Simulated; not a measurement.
Born–Oppenheimer molecular dynamics of a periodic cell of 40 atoms, NaTiSi2O6 (host NaTiSi2O6, host structure P-1). It starts from an unrelaxed structure (largest force component 0.64 eV/Å).

Theory: DFT LDA, scalar-relativistic, plane waves, PAW. Settings: accuracy low, cutoff 420 eV, k mesh 1x2x2, fermi-dirac smearing 0.05 eV, no spin polarisation.

```yaml
ensemble: NVE (velocity Verlet)
time_step: 1 fs
steps_asked: 100
starting_velocities_drawn_for: 2400 K
seed: 70491
```

First frame:

```xyz
40
Lattice="-6.6849 -6.3894 0.0000 3.9127 -6.3894 0.0000 1.4064 0.3236 6.4423" Properties=species:S:1:pos:R:3
Na -1.957 -7.415 4.512
Na 0.591 -5.040 1.931
Ti 2.081 -2.276 5.830
Ti -3.447 -10.180 0.613
Si -2.857 -10.661 3.958
Si 1.492 -1.794 2.484
Si 1.175 -5.350 5.122
Si -2.541 -7.105 1.320
O -2.712 -10.138 2.462
O 1.347 -2.317 3.980
O -2.879 -9.551 5.156
O 1.513 -2.904 1.286
O 2.465 -5.193 4.125
O -3.831 -7.262 2.317
O -0.192 -5.284 4.240
O -1.174 -7.171 2.203
O 1.170 -4.127 6.186
O -2.536 -8.329 0.256
O -3.985 -6.816 5.747
O 2.619 -5.639 0.695
Na 3.342 -7.415 4.512
Na -4.708 -5.040 1.931
Ti 0.695 -8.665 5.830
Ti -2.061 -3.790 0.613
Si -1.471 -4.272 3.958
Si 0.105 -8.183 2.484
Si -4.124 -5.350 5.122
Si 2.758 -7.105 1.320
O -1.326 -3.749 2.462
O -0.040 -8.706 3.980
O -1.493 -3.162 5.156
O 0.127 -9.293 1.286
O -2.833 -5.193 4.125
O 1.468 -7.262 2.317
O -1.578 -11.673 4.240
O 0.212 -0.782 2.203
O -0.216 -10.516 6.186
O -1.150 -1.939 0.256
O 1.314 -6.816 5.747
O -2.680 -5.639 0.695
```

(1) What does the run give?

(2) What happens to the structure?

(3) How do temperature and energy run in time?

Results:

(1) The run went to its last step.

| Item | Value |
| --- | --- |
| steps done | 100 |
| time covered | 100 fs |
| mean temperature over the second half | 1220 K |
| spread of the potential energy over the second half | 15.6 meV per atom |
| mean potential energy of the second half above the start | 149.1 meV per atom |

The conserved energy stayed within 0.72 meV per atom of its start (net change 0.49 meV per atom), so the integration is sound. The temperature averaged 0.51 of the 2400 K drawn at the start: a run that starts near a minimum puts about half its kinetic energy into the potential. A run of 0.1 ps of so small a system gives no equilibrium averages. Limits of this set-up: coarse k mesh, low accuracy level.

(2) Mean squared displacements from the first frame to the last, about the centre of mass: Na 0.15 Å², Ti 0.07 Å², Si 0.04 Å², O 0.07 Å². The details hang on the random start.

(3) 
| time (fs) | T (K) | potential energy less start (eV) | conserved less start (meV/atom) |
| --- | --- | --- | --- |
| 0.0 | 2400 | 0.000 | 0.00 |
| 5.0 | 1852 | 2.782 | 0.42 |
| 10.0 | 1224 | 5.957 | 0.66 |
| 15.0 | 1164 | 6.245 | 0.40 |
| 20.0 | 1039 | 6.876 | 0.44 |
| 25.0 | 880 | 7.683 | 0.50 |
| 30.0 | 943 | 7.369 | 0.55 |
| 35.0 | 1245 | 5.834 | 0.25 |
| 40.0 | 1139 | 6.374 | 0.40 |
| 45.0 | 862 | 7.777 | 0.61 |
| 50.0 | 975 | 7.207 | 0.54 |
| 55.0 | 1282 | 5.647 | 0.30 |
| 60.0 | 1209 | 6.020 | 0.42 |
| 65.0 | 1141 | 6.373 | 0.61 |
| 70.0 | 1439 | 4.853 | 0.21 |
| 75.0 | 1278 | 5.673 | 0.41 |
| 80.0 | 1008 | 7.042 | 0.58 |
| 85.0 | 1112 | 6.514 | 0.48 |
| 90.0 | 1317 | 5.472 | 0.34 |
| 95.0 | 1272 | 5.705 | 0.49 |
| 100.0 | 1326 | 5.432 | 0.49 |

Run time: 12 min on 2 threads of Arm Neoverse V2, with other jobs on the host, peak memory 1.3 GiB.
